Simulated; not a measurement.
The system is HfTeS.

```
Hf Te S
1.0
     3.81538    0.00000    0.00000
    -1.90769    3.30422    0.00000
     0.00000    0.00000    6.60612
Hf Te S
1 1 1
Direct
  0.33333 0.66667 0.02986
  0.00000 0.00000 0.74743
  0.66667 0.33333 0.22271
```

The cell comes from a database or a generator and needn't be the stable form of this composition.

Base run:

| Item | Value |
| --- | --- |
| Program | unnamed code |
| Functional | r2SCAN |
| Potentials or basis | built-in PAW |
| Cutoff | 500 eV (not typed: the program's choice for these potentials) |
| k mesh | 8 × 8 × 4 |
| Occupations | fermi-dirac, width 0.05 eV |
| Spin | no spin polarisation |

Its results: band gap on the k mesh 0.15 eV, indirect (least direct gap 0.85 eV); pressure 0.4 GPa; largest force 0.071 eV/Å.

Problem. The run is repeated on the same cell with these changes: functional from r2SCAN to LDA; cutoff from 500 eV (not typed: the program's choice for these potentials) to 420 eV (not typed: the program's choice for these potentials). What comes out?

Solution. Band gap on the k mesh none (metal or under the smearing width); pressure -3.9 GPa; largest force 0.283 eV/Å.

r2SCAN gives the wider gap, since meta-GGAs in the generalised Kohn-Sham scheme recover part of the derivative discontinuity.

Caveats: spin-orbit coupling is left out, which moves the levels of the heavy elements; the PAW data sets come from PBE, with cores solved anew for the run's functional, which leaves a small shift of forces and pressure.

Wall times with 3 atoms in the input: LDA band structure, 15 s; r2SCAN band structure, 19 s. They ran on 2 threads of AMD EPYC 7R13 (Zen 3). Launch command: `dft run input.yaml --threads 2 --pin off --max-ram 5632MiB --backend cpu --events-out ev --progress --plain --runs-dir out`. The times give a sense of scale, and aren't a controlled comparison. The hosts were shared with other jobs. The program was a development build.
